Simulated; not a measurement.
**CH₃BrF₂Hf: single points with varied inputs**

Aim: run CH₃BrF₂Hf under a spread of inputs, and see what each costs and gives.

Program: an electronic-structure code, Gaussian basis. Level of theory: the settings change from run to run. These are calculated values, not measurements.

## (1) The molecule

An earlier PBE0-D4 in a triple-zeta def2 set relaxation fixed the geometry. Hf takes a core potential in def2 sets; no spin-orbit term is included.

SMILES `[CH3][Hf]([F])([F])[Br]`, 8 atoms, charge 0, spin multiplicity 1.

Atoms are counted from 1 here; the program's logs count them from 0.

Bond lengths: C1–Hf2 2.190 Å, C1–H6 1.096 Å, C1–H7 1.096 Å, C1–H8 1.096 Å, Hf2–F3 1.893 Å, Hf2–F4 1.893 Å, Hf2–Br5 2.505 Å. Angles: Hf2–C1–H6 111.0°, Hf2–C1–H7 111.4°, Hf2–C1–H8 111.0°, H6–C1–H7 107.8°, H6–C1–H8 107.8°, H7–C1–H8 107.7°, C1–Hf2–F3 105.3°, C1–Hf2–F4 105.3°, C1–Hf2–Br5 107.1°, F3–Hf2–F4 111.3°, F3–Hf2–Br5 113.6°, F4–Hf2–Br5 113.5°.

## (2) B2PLYP/ANO-RCC-VTZP

This run has charge +1, multiplicity 2, the search for lower states set to off.

in.yaml

```yaml
crystal:
  periodic: [false, false, false]
  atoms:
    - {symbol: C, position_ang: [-0.972678, -0.246342, 0.592834]}
    - {symbol: Hf, position_ang: [0.877743, 0.098391, -0.526966]}
    - {symbol: F, position_ang: [2.249536, -0.672628, 0.525518]}
    - {symbol: F, position_ang: [0.655984, -0.835666, -2.158613]}
    - {symbol: Br, position_ang: [1.110508, 2.575724, -0.817143]}
    - {symbol: H, position_ang: [-0.936151, 0.243658, 1.572310]}
    - {symbol: H, position_ang: [-1.146484, -1.315271, 0.760119]}
    - {symbol: H, position_ang: [-1.838447, 0.152134, 0.051951]}
basis:
  gaussian: {orbitals: ANO-RCC-VTZP}
total_charge: 1
magnetization: {spin_polarized: true, initial_magnetization: 1}
hamiltonian: {xc: {name: B2PLYP}}
scf: {lower_state_search: off}
```

Launch:

```sh
$ dft run in.yaml --threads 4 --pin off --events-out ev --progress --plain --max-ram 10444MiB
```

Log:

```text
Functional definition: B2PLYP
  name "B2PLYP"
  cite "Grimme, J. Chem. Phys. 124, 034108 (2006) doi:10.1063/1.2148954"
  cite "Becke, Phys. Rev. A 38, 3098 (1988) doi:10.1103/PhysRevA.38.3098"
  cite "Lee, Yang & Parr, Phys. Rev. B 37, 785 (1988) doi:10.1103/PhysRevB.37.785"
  parameter a = 0.53
  parameter c = 0.27
  exchange = (1 - a)*b88_x + a*exact_x
  correlation = (1 - c)*lyp_c + c*(mp2_os + mp2_ss)
these checks for a lower state are left out or cut short: stability, starts, cluster_reference, orbital_swaps, neighbouring_geometries, increment
2072 factors; integrals over basis functions are off by at most 1.2e-3 eV
mean field evaluation 1: about -487720.6700 eV, gradient 7.0e1 eV
mean field evaluation 2: about -487720.7349 eV, gradient 7.0e1 eV
mean field evaluation 4: about -487734.7465 eV, gradient 2.4e1 eV
mean field evaluation 8: about -487737.4755 eV, gradient 4.7e0 eV
mean field evaluation 16: about -487737.6577 eV, gradient 4.8e-2 eV
mean field evaluation 32: about -487737.6580 eV, gradient 5.6e-5 eV
mean field -487737.65798259 eV, -17924.0283304016 hartree, gradient 7.3e-6 eV, S^2 0.754170; 0 other end points of the search recorded, 0 dependent functions left out
35 core orbitals not correlated: weight in the atoms' cores, before any rotation towards them, 1.000 or more for the frozen orbitals, at most 0.000 for the correlated occupied ones
reference -487737.65818618 eV, -17924.0283378833 hartree; 32, 31 occupied and 212, 213 virtual orbitals, 2072 factors
second order -69.75559828 eV of doubles, -0.00000000 eV of singles
Total energy: -487756.49219771 eV, -17924.7204750411 hartree
Relativity: scalar
Checks for a lower state left out: stability, starts, cluster_reference, orbital_swaps, neighbouring_geometries, increment
```

Run time: 36 s. Hardware: 4 threads of AMD EPYC 7B13, shared host; peak memory 1.6 GiB.

⟨S²⟩ 0.754.

## (3) PBE-QIDH/def2-mTZVP

Options: coordinates scaled by 0.92.

in.yaml

```yaml
crystal:
  periodic: [false, false, false]
  atoms:
    - {symbol: C, position_ang: [-0.894864, -0.226635, 0.545408]}
    - {symbol: Hf, position_ang: [0.807523, 0.090520, -0.484808]}
    - {symbol: F, position_ang: [2.069573, -0.618818, 0.483476]}
    - {symbol: F, position_ang: [0.603506, -0.768813, -1.985924]}
    - {symbol: Br, position_ang: [1.021667, 2.369666, -0.751771]}
    - {symbol: H, position_ang: [-0.861259, 0.224166, 1.446525]}
    - {symbol: H, position_ang: [-1.054765, -1.210049, 0.699309]}
    - {symbol: H, position_ang: [-1.691371, 0.139963, 0.047795]}
basis:
  gaussian: {orbitals: def2-mTZVP}
hamiltonian: {xc: {name: PBE-QIDH}}
output: {forces: true}
```

The command is unchanged.

Log, cut to the lines that bear on the results:

```text
Functional definition: PBE-QIDH
  name "PBE-QIDH"
  cite "Brémond, Sancho-García, Pérez-Jiménez & Adamo, J. Chem. Phys. 141, 031101 (2014) doi:10.1063/1.4890314"
  cite "Perdew, Burke & Ernzerhof, Phys. Rev. Lett. 77, 3865 (1996) doi:10.1103/PhysRevLett.77.3865"
[...]
1298 factors; integrals over basis functions are off by at most 9.7e-4 eV
[...]
mean field -77840.33784093 eV, -2860.5796535781 hartree, gradient 6.7e-6 eV, S^2 0.000000; 0 other end points of the search recorded, 0 dependent functions left out
12 core orbitals not correlated: weight in the atoms' cores, before any rotation towards them, 1.000 or more for the frozen orbitals, at most 0.000 for the correlated occupied ones
reference -77840.33785326 eV, -2860.5796540313 hartree; 25, 25 occupied and 101, 101 virtual orbitals, 1298 factors
second order -30.68021379 eV of doubles, -0.00000000 eV of singles
[...]
Total energy: -77850.56459119 eV, -2860.9554797183 hartree
Atom 0 at    -0.894864    -0.226635     0.545408 Å, force     0.072117    -0.044679    -0.041469 eV/Å
Atom 1 at     0.807523     0.090520    -0.484808 Å, force    -1.177689     2.327466     0.560156 eV/Å
Atom 2 at     2.069573    -0.618818     0.483476 Å, force     4.932896    -2.831537     3.778181 eV/Å
Atom 3 at     0.603506    -0.768813    -1.985924 Å, force    -0.789371    -3.418434    -5.858541 eV/Å
Atom 4 at     1.021667     2.369666    -0.751771 Å, force     0.448047     4.616477    -0.548225 eV/Å
Atom 5 at    -0.861259     0.224166     1.446525 Å, force     0.044224     1.566027     3.216009 eV/Å
Atom 6 at    -1.054765    -1.210049     0.699309 Å, force    -0.654364    -3.485239     0.598504 eV/Å
Atom 7 at    -1.691371     0.139963     0.047795 Å, force    -2.875860     1.269920    -1.704616 eV/Å
Dipole moment:    -0.140724    -0.097909     0.089745 e Å
```

Run time: 6.5 s. Hardware: 4 threads of AMD EPYC 7B13, shared host; peak memory 0.54 GiB.

Largest force 6.829 eV/Å, dipole 0.93 D.

## (4) B3LYP/def2-mTZVP

in.yaml

```yaml
crystal:
  periodic: [false, false, false]
  atoms:
    - {symbol: C, position_ang: [-0.972678, -0.246342, 0.592834]}
    - {symbol: Hf, position_ang: [0.877743, 0.098391, -0.526966]}
    - {symbol: F, position_ang: [2.249536, -0.672628, 0.525518]}
    - {symbol: F, position_ang: [0.655984, -0.835666, -2.158613]}
    - {symbol: Br, position_ang: [1.110508, 2.575724, -0.817143]}
    - {symbol: H, position_ang: [-0.936151, 0.243658, 1.572310]}
    - {symbol: H, position_ang: [-1.146484, -1.315271, 0.760119]}
    - {symbol: H, position_ang: [-1.838447, 0.152134, 0.051951]}
basis:
  gaussian: {orbitals: def2-mTZVP}
hamiltonian: {xc: {name: B3LYP}}
output: {forces: true}
```

Launched as before.

Log, cut to the lines that bear on the results:

```text
Functional definition: B3LYP
  name "B3LYP"
  cite "Stephens, Devlin, Chabalowski & Frisch, J. Phys. Chem. 98, 11623 (1994) doi:10.1021/j100096a001"
  cite "Becke, Phys. Rev. A 38, 3098 (1988) doi:10.1103/PhysRevA.38.3098"
  cite "Lee, Yang & Parr, Phys. Rev. B 37, 785 (1988) doi:10.1103/PhysRevB.37.785"
  cite "Vosko, Wilk & Nusair, Can. J. Phys. 58, 1200 (1980) doi:10.1139/p80-159"
[...]
1298 factors; integrals over basis functions are off by at most 1.1e-3 eV
[...]
mean field -77883.35692126 eV, -2862.1605756210 hartree, gradient 1.3e-5 eV, S^2 0.000000; 0 other end points of the search recorded, 0 dependent functions left out
[...]
reference -77883.35720070 eV, -2862.1605858900 hartree; 37, 37 occupied and 101, 101 virtual orbitals, 1298 factors
Total energy: -77883.35720070 eV, -2862.1605858900 hartree
Atom 0 at    -0.972678    -0.246342     0.592834 Å, force    -0.122604    -0.032212     0.072184 eV/Å
Atom 1 at     0.877743     0.098391    -0.526966 Å, force    -0.082921     0.148369     0.040359 eV/Å
Atom 2 at     2.249536    -0.672628     0.525518 Å, force     0.338072    -0.203851     0.272350 eV/Å
Atom 3 at     0.655984    -0.835666    -2.158613 Å, force    -0.065791    -0.246172    -0.406562 eV/Å
Atom 4 at     1.110508     2.575724    -0.817143 Å, force     0.039196     0.362660    -0.044748 eV/Å
Atom 5 at    -0.936151     0.243658     1.572310 Å, force    -0.051357    -0.033396    -0.010814 eV/Å
Atom 6 at    -1.146484    -1.315271     0.760119 Å, force    -0.041360     0.033829     0.023363 eV/Å
Atom 7 at    -1.838447     0.152134     0.051951 Å, force    -0.013234    -0.029228     0.053868 eV/Å
Dipole moment:    -0.203263    -0.036966     0.123201 e Å
```

It took 2.4 s on 4 threads of AMD EPYC 7B13, shared host.

Largest force 0.480 eV/Å, dipole 1.16 D.

## (5) wB97/x2c-TZVPPall

Set apart from the defaults: charge +1, multiplicity 2, restricted open-shell orbitals.

in.yaml: that of step 4 with these lines changed.

```diff
@@ -12,4 +12,6 @@
 basis:
-  gaussian: {orbitals: def2-mTZVP}
-hamiltonian: {xc: {name: B3LYP}}
+  gaussian: {orbitals: x2c-TZVPPall}
+total_charge: 1
+magnetization: {spin_polarized: false, initial_magnetization: 1}
+hamiltonian: {xc: {name: wB97}}
 output: {forces: true}
```

Launched as before.

Log, cut to the lines that bear on the results:

```text
Functional definition: wB97
  name "wB97"
  cite "Chai & Head-Gordon, J. Chem. Phys. 128, 084106 (2008) doi:10.1063/1.2834918"
  cite "Becke, J. Chem. Phys. 107, 8554 (1997) doi:10.1063/1.475007"
[...]
  # The coefficients of nought are those of the uniform gas.
[...]
      + integral(e_c_pw_opposite_spin*poly(b97_u_opposite, 1, cos1, cos2, cos3, cos4))
1842 factors; their error is unknown
441 factors; integrals over basis functions are off by at most 1.6e-4 eV
[...]
mean field -487856.95542973 eV, -17928.4124307214 hartree, gradient 5.9e-5 eV, S^2 0.750000; 3 other end points of the search recorded, 0 dependent functions left out
[...]
reference -487856.95541240 eV, -17928.4124300845 hartree; 67, 66 occupied and 213, 214 virtual orbitals, 1842 factors
Total energy: -487856.95541240 eV, -17928.4124300845 hartree
Relativity: scalar
Atom 0 at    -0.972678    -0.246342     0.592834 Å, force    -4.584708    -0.905717     2.774612 eV/Å
Atom 1 at     0.877743     0.098391    -0.526966 Å, force     2.884984     0.835023    -1.766147 eV/Å
Atom 2 at     2.249536    -0.672628     0.525518 Å, force    -0.901379     0.459044    -0.590331 eV/Å
Atom 3 at     0.655984    -0.835666    -2.158613 Å, force     0.059496     0.556499     1.029029 eV/Å
Atom 4 at     1.110508     2.575724    -0.817143 Å, force    -0.151680    -1.436441     0.179050 eV/Å
Atom 5 at    -0.936151     0.243658     1.572310 Å, force     1.118156     0.480449    -0.097502 eV/Å
Atom 6 at    -1.146484    -1.315271     0.760119 Å, force     0.977052    -0.417164    -0.553780 eV/Å
Atom 7 at    -1.838447     0.152134     0.051951 Å, force     0.598079     0.428306    -0.974931 eV/Å
Dipole moment:    -1.258098    -0.457285     0.775200 e Å
```

Run time: 36 s. Hardware: 4 threads of AMD EPYC 7B13, shared host; peak memory 1.4 GiB.

Largest force 5.435 eV/Å.

## (6) SPW92/def2-TZVPD

Options: charge -1, multiplicity 2, high accuracy.

in.yaml: that of step 5 with these lines changed.

```diff
@@ -12,6 +12,6 @@
 basis:
-  gaussian: {orbitals: x2c-TZVPPall}
-total_charge: 1
-magnetization: {spin_polarized: false, initial_magnetization: 1}
-hamiltonian: {xc: {name: wB97}}
-output: {forces: true}
+  gaussian: {orbitals: def2-TZVPD}
+total_charge: -1
+magnetization: {spin_polarized: true, initial_magnetization: 1}
+hamiltonian: {xc: {name: SPW92}}
+accuracy: high
```

The command is unchanged.

Log:

```text
Functional definition: SPW92
  name "SPW92"
  cite "Dirac, Proc. Camb. Phil. Soc. 26, 376 (1930) doi:10.1017/S0305004100016108"
  cite "Slater, Phys. Rev. 81, 385 (1951) doi:10.1103/PhysRev.81.385"
  cite "Perdew & Wang, Phys. Rev. B 45, 13244 (1992) doi:10.1103/PhysRevB.45.13244"
  exchange = slater_x
  correlation = pw_c
3889 factors; integrals over basis functions are off by at most 1.1e-6 eV
mean field evaluation 1: about -77727.6664 eV, gradient 4.6e1 eV
mean field evaluation 2: about -77633.2204 eV, gradient 1.3e2 eV
mean field evaluation 4: about -77733.2739 eV, gradient 2.7e1 eV
mean field evaluation 8: about -77737.7334 eV, gradient 4.8e0 eV
mean field evaluation 16: about -77737.9324 eV, gradient 1.4e-1 eV
mean field evaluation 32: about -77737.9325 eV, gradient 9.7e-7 eV
mean field evaluation 64: about -77737.8928 eV, gradient 6.6e-7 eV
mean field -77737.93254958 eV, -2856.8163285340 hartree, gradient 8.9e-9 eV, S^2 0.750559; 10 other end points of the search recorded, 0 dependent functions left out
reference -77737.93255292 eV, -2856.8163286564 hartree; 38, 37 occupied and 206, 207 virtual orbitals, 3889 factors
Total energy: -77737.93255292 eV, -2856.8163286564 hartree
```

Run time: 21 s. Hardware: 4 threads of AMD EPYC 7B13, shared host; peak memory 1.7 GiB.

⟨S²⟩ 0.751.

## (7) CAM-B3LYP/def2-TZVPP

in.yaml: that of step 6 with these lines changed.

```diff
@@ -12,6 +12,4 @@
 basis:
-  gaussian: {orbitals: def2-TZVPD}
-total_charge: -1
-magnetization: {spin_polarized: true, initial_magnetization: 1}
-hamiltonian: {xc: {name: SPW92}}
-accuracy: high
+  gaussian: {orbitals: def2-TZVPP}
+hamiltonian: {xc: {name: CAM-B3LYP}}
+output: {forces: true}
```

Launched as before.

Log, cut to the lines that bear on the results:

```text
Functional definition: CAM-B3LYP
  name "CAM-B3LYP"
  cite "Yanai, Tew & Handy, Chem. Phys. Lett. 393, 51 (2004) doi:10.1016/j.cplett.2004.06.011"
  cite "Iikura, Tsuneda, Yanai & Hirao, J. Chem. Phys. 115, 3540 (2001) doi:10.1063/1.1383587"
  cite "Becke, Phys. Rev. A 38, 3098 (1988) doi:10.1103/PhysRevA.38.3098"
  cite "Lee, Yang & Parr, Phys. Rev. B 37, 785 (1988) doi:10.1103/PhysRevB.37.785"
  cite "Vosko, Wilk & Nusair, Can. J. Phys. 58, 1200 (1980) doi:10.1139/p80-159"
[...]
  # Exact exchange under (alpha + beta erf(omega r))/r, Becke's under what is left of 1/r.
[...]
1440 factors; their error is unknown
317 factors; integrals over basis functions are off by at most 1.7e-5 eV
[...]
mean field -77883.46756747 eV, -2862.1646417943 hartree, gradient 4.4e-5 eV, S^2 0.000000; 0 other end points of the search recorded, 0 dependent functions left out
[...]
reference -77883.46770375 eV, -2862.1646468023 hartree; 37, 37 occupied and 202, 202 virtual orbitals, 1440 factors
Total energy: -77883.46770375 eV, -2862.1646468023 hartree
Atom 0 at    -0.972678    -0.246342     0.592834 Å, force    -0.142152    -0.034233     0.083991 eV/Å
Atom 1 at     0.877743     0.098391    -0.526966 Å, force     0.020641    -0.033880    -0.010312 eV/Å
Atom 2 at     2.249536    -0.672628     0.525518 Å, force     0.046030    -0.023872     0.026827 eV/Å
Atom 3 at     0.655984    -0.835666    -2.158613 Å, force    -0.000607    -0.029608    -0.050413 eV/Å
Atom 4 at     1.110508     2.575724    -0.817143 Å, force     0.023926     0.115992    -0.020547 eV/Å
Atom 5 at    -0.936151     0.243658     1.572310 Å, force    -0.018691    -0.050842    -0.085120 eV/Å
Atom 6 at    -1.146484    -1.315271     0.760119 Å, force     0.002353     0.098158    -0.006463 eV/Å
Atom 7 at    -1.838447     0.152134     0.051951 Å, force     0.068502    -0.041716     0.062036 eV/Å
Dipole moment:    -0.185525    -0.070839     0.114734 e Å
```

Run time: 4.7 s. Hardware: 4 threads of AMD EPYC 7B13, shared host; peak memory 0.85 GiB.

Largest force 0.169 eV/Å, dipole 1.10 D.

## (8) SPW92/def2-mTZVPP

Options: multiplicity 3, restricted open-shell orbitals, high accuracy, the search for lower states set to off.

in.yaml: that of step 7 with these lines changed.

```diff
@@ -12,4 +12,7 @@
 basis:
-  gaussian: {orbitals: def2-TZVPP}
-hamiltonian: {xc: {name: CAM-B3LYP}}
+  gaussian: {orbitals: def2-mTZVPP}
+magnetization: {spin_polarized: false, initial_magnetization: 2}
+hamiltonian: {xc: {name: SPW92}}
+accuracy: high
+scf: {lower_state_search: off}
 output: {forces: true}
```

Same command.

Log, cut to the lines that bear on the results:

```text
Functional definition: SPW92
  name "SPW92"
  cite "Dirac, Proc. Camb. Phil. Soc. 26, 376 (1930) doi:10.1017/S0305004100016108"
  cite "Slater, Phys. Rev. 81, 385 (1951) doi:10.1103/PhysRev.81.385"
  cite "Perdew & Wang, Phys. Rev. B 45, 13244 (1992) doi:10.1103/PhysRevB.45.13244"
[...]
3041 factors; integrals over basis functions are off by at most 9.0e-8 eV
[...]
mean field -77732.17986160 eV, -2856.6049211499 hartree, gradient 1.9e-8 eV, S^2 2.000000; 0 other end points of the search recorded, 0 dependent functions left out
[...]
reference -77732.17986591 eV, -2856.6049213083 hartree; 38, 36 occupied and 116, 118 virtual orbitals, 3041 factors
Total energy: -77732.17986591 eV, -2856.6049213083 hartree
Atom 0 at    -0.972678    -0.246342     0.592834 Å, force    -2.383205    -0.764083     1.459458 eV/Å
Atom 1 at     0.877743     0.098391    -0.526966 Å, force     1.124056    -0.643105    -0.626861 eV/Å
Atom 2 at     2.249536    -0.672628     0.525518 Å, force     0.385254     0.005237     0.555611 eV/Å
Atom 3 at     0.655984    -0.835666    -2.158613 Å, force    -0.302005    -0.065741    -0.602493 eV/Å
Atom 4 at     1.110508     2.575724    -0.817143 Å, force     0.243323     1.285063    -0.223109 eV/Å
Atom 5 at    -0.936151     0.243658     1.572310 Å, force     0.607136     0.420380     0.184781 eV/Å
Atom 6 at    -1.146484    -1.315271     0.760119 Å, force     0.216604    -0.608061    -0.090836 eV/Å
Atom 7 at    -1.838447     0.152134     0.051951 Å, force     0.108838     0.370309    -0.656550 eV/Å
Dipole moment:    -0.607634    -0.014637     0.361791 e Å
Checks for a lower state left out: stability, starts, cluster_reference, orbital_swaps, neighbouring_geometries, increment
```

Wall time 6 s (4 threads of AMD EPYC 7B13, shared host); peak memory 0.51 GiB.

Largest force 2.897 eV/Å, dipole 3.40 D.

## (9) wB97/def2-mTZVPP

Set apart from the defaults: the search for lower states set to light.

in.yaml: that of step 8 with these lines changed.

```diff
@@ -13,6 +13,3 @@
   gaussian: {orbitals: def2-mTZVPP}
-magnetization: {spin_polarized: false, initial_magnetization: 2}
-hamiltonian: {xc: {name: SPW92}}
-accuracy: high
-scf: {lower_state_search: off}
-output: {forces: true}
+hamiltonian: {xc: {name: wB97}}
+scf: {lower_state_search: light}
```

Launched as before.

Log, cut to the lines that bear on the results:

```text
Functional definition: wB97
  name "wB97"
  cite "Chai & Head-Gordon, J. Chem. Phys. 128, 084106 (2008) doi:10.1063/1.2834918"
  cite "Becke, J. Chem. Phys. 107, 8554 (1997) doi:10.1063/1.475007"
[...]
  # The coefficients of nought are those of the uniform gas.
[...]
      + integral(e_c_pw_opposite_spin*poly(b97_u_opposite, 1, cos1, cos2, cos3, cos4))
1356 factors; their error is unknown
463 factors; integrals over basis functions are off by at most 2.4e-5 eV
[...]
mean field -77885.47634348 eV, -2862.2384629509 hartree, gradient 3.4e-5 eV, S^2 0.000000; 0 other end points of the search recorded, 0 dependent functions left out
reference -77885.47633351 eV, -2862.2384625847 hartree; 37, 37 occupied and 117, 117 virtual orbitals, 1356 factors
Total energy: -77885.47633351 eV, -2862.2384625847 hartree
```

Run time: 4 s. Hardware: 4 threads of AMD EPYC 7B13, shared host.

## (10) r2SCAN50/def2-SVP

This run has unrestricted orbitals, density fitting with def2-universal-jkfit, D3(BJ) with three-body dispersion.

in.yaml: that of step 9 with these lines changed.

```diff
@@ -12,4 +12,4 @@
 basis:
-  gaussian: {orbitals: def2-mTZVPP}
-hamiltonian: {xc: {name: wB97}}
-scf: {lower_state_search: light}
+  gaussian: {orbitals: def2-SVP, fitting: {mean_field: def2-universal-jkfit}}
+magnetization: {spin_polarized: true, initial_magnetization: 0}
+hamiltonian: {xc: {name: r2SCAN50}, dispersion: d3bjatm}
```

The command is unchanged.

Log, cut to the lines that bear on the results:

```text
Functional definition: r2SCAN50
  name "r2SCAN50"
  cite "Bursch, Neugebauer, Ehlert & Grimme, J. Chem. Phys. 156, 134105 (2022) doi:10.1063/5.0086040"
  cite "Furness, Kaplan, Ning, Perdew & Sun, J. Phys. Chem. Lett. 11, 8208 (2020) doi:10.1021/acs.jpclett.0c02405"
  cite "Furness, Kaplan, Ning, Perdew & Sun, J. Phys. Chem. Lett. 11, 9248 (2020) doi:10.1021/acs.jpclett.0c03077"
  parent r2scan
[...]
776 factors; integrals over basis functions are off by at most 2.3e-1 eV
[...]
mean field -77859.36370792 eV, -2861.2788412937 hartree, gradient 7.4e-5 eV, S^2 0.000000; 0 other end points of the search recorded, 0 dependent functions left out
reference -77859.36372868 eV, -2861.2788420567 hartree; 37, 37 occupied and 84, 84 virtual orbitals, 776 factors
Total energy: -77859.42883968 eV, -2861.2812348417 hartree
```

Wall time 3.8 s (4 threads of AMD EPYC 7B13, shared host).

⟨S²⟩ 0.000.

## (11) The runs in one table

```
               level  charge  multiplicity  geometry  functions  energy (eV)   time
 B2PLYP/ANO-RCC-VTZP       1             2   relaxed        279  -487756.492   36 s
 PBE-QIDH/def2-mTZVP       0             1    scaled        138   -77850.565  6.5 s
    B3LYP/def2-mTZVP       0             1   relaxed        138   -77883.357  2.4 s
   wB97/x2c-TZVPPall       1             2   relaxed        280  -487856.955   36 s
    SPW92/def2-TZVPD      -1             2   relaxed        244   -77737.933   21 s
CAM-B3LYP/def2-TZVPP       0             1   relaxed        239   -77883.468  4.7 s
   SPW92/def2-mTZVPP       0             3   relaxed        154   -77732.180    6 s
    wB97/def2-mTZVPP       0             1   relaxed        154   -77885.476    4 s
   r2SCAN50/def2-SVP       0             1   relaxed        121   -77859.429  3.8 s
```

## (12) Outcome

```
                                         quantity                      value
                                             runs                          9
                                         quickest    B3LYP/def2-mTZVP, 2.4 s
                                          slowest  B2PLYP/ANO-RCC-VTZP, 36 s
spread of total energies, same state and geometry                    26.0 eV
                  dipole, same state and geometry             1.10 to 1.16 D
```

Run time spans a factor of 15, from B3LYP/def2-mTZVP to B2PLYP/ANO-RCC-VTZP. The jobs differ in tasks and options as well as level. Total energies at one charge and spin differ by 26 eV between levels, so only differences within one level mean anything. At the PBE0-D4/def2-TZVP geometry and in the same state, runs without warnings or point charges leave forces up to 0.48 eV/Å (B3LYP/def2-mTZVP), against 6.8 eV/Å where the atoms were moved.
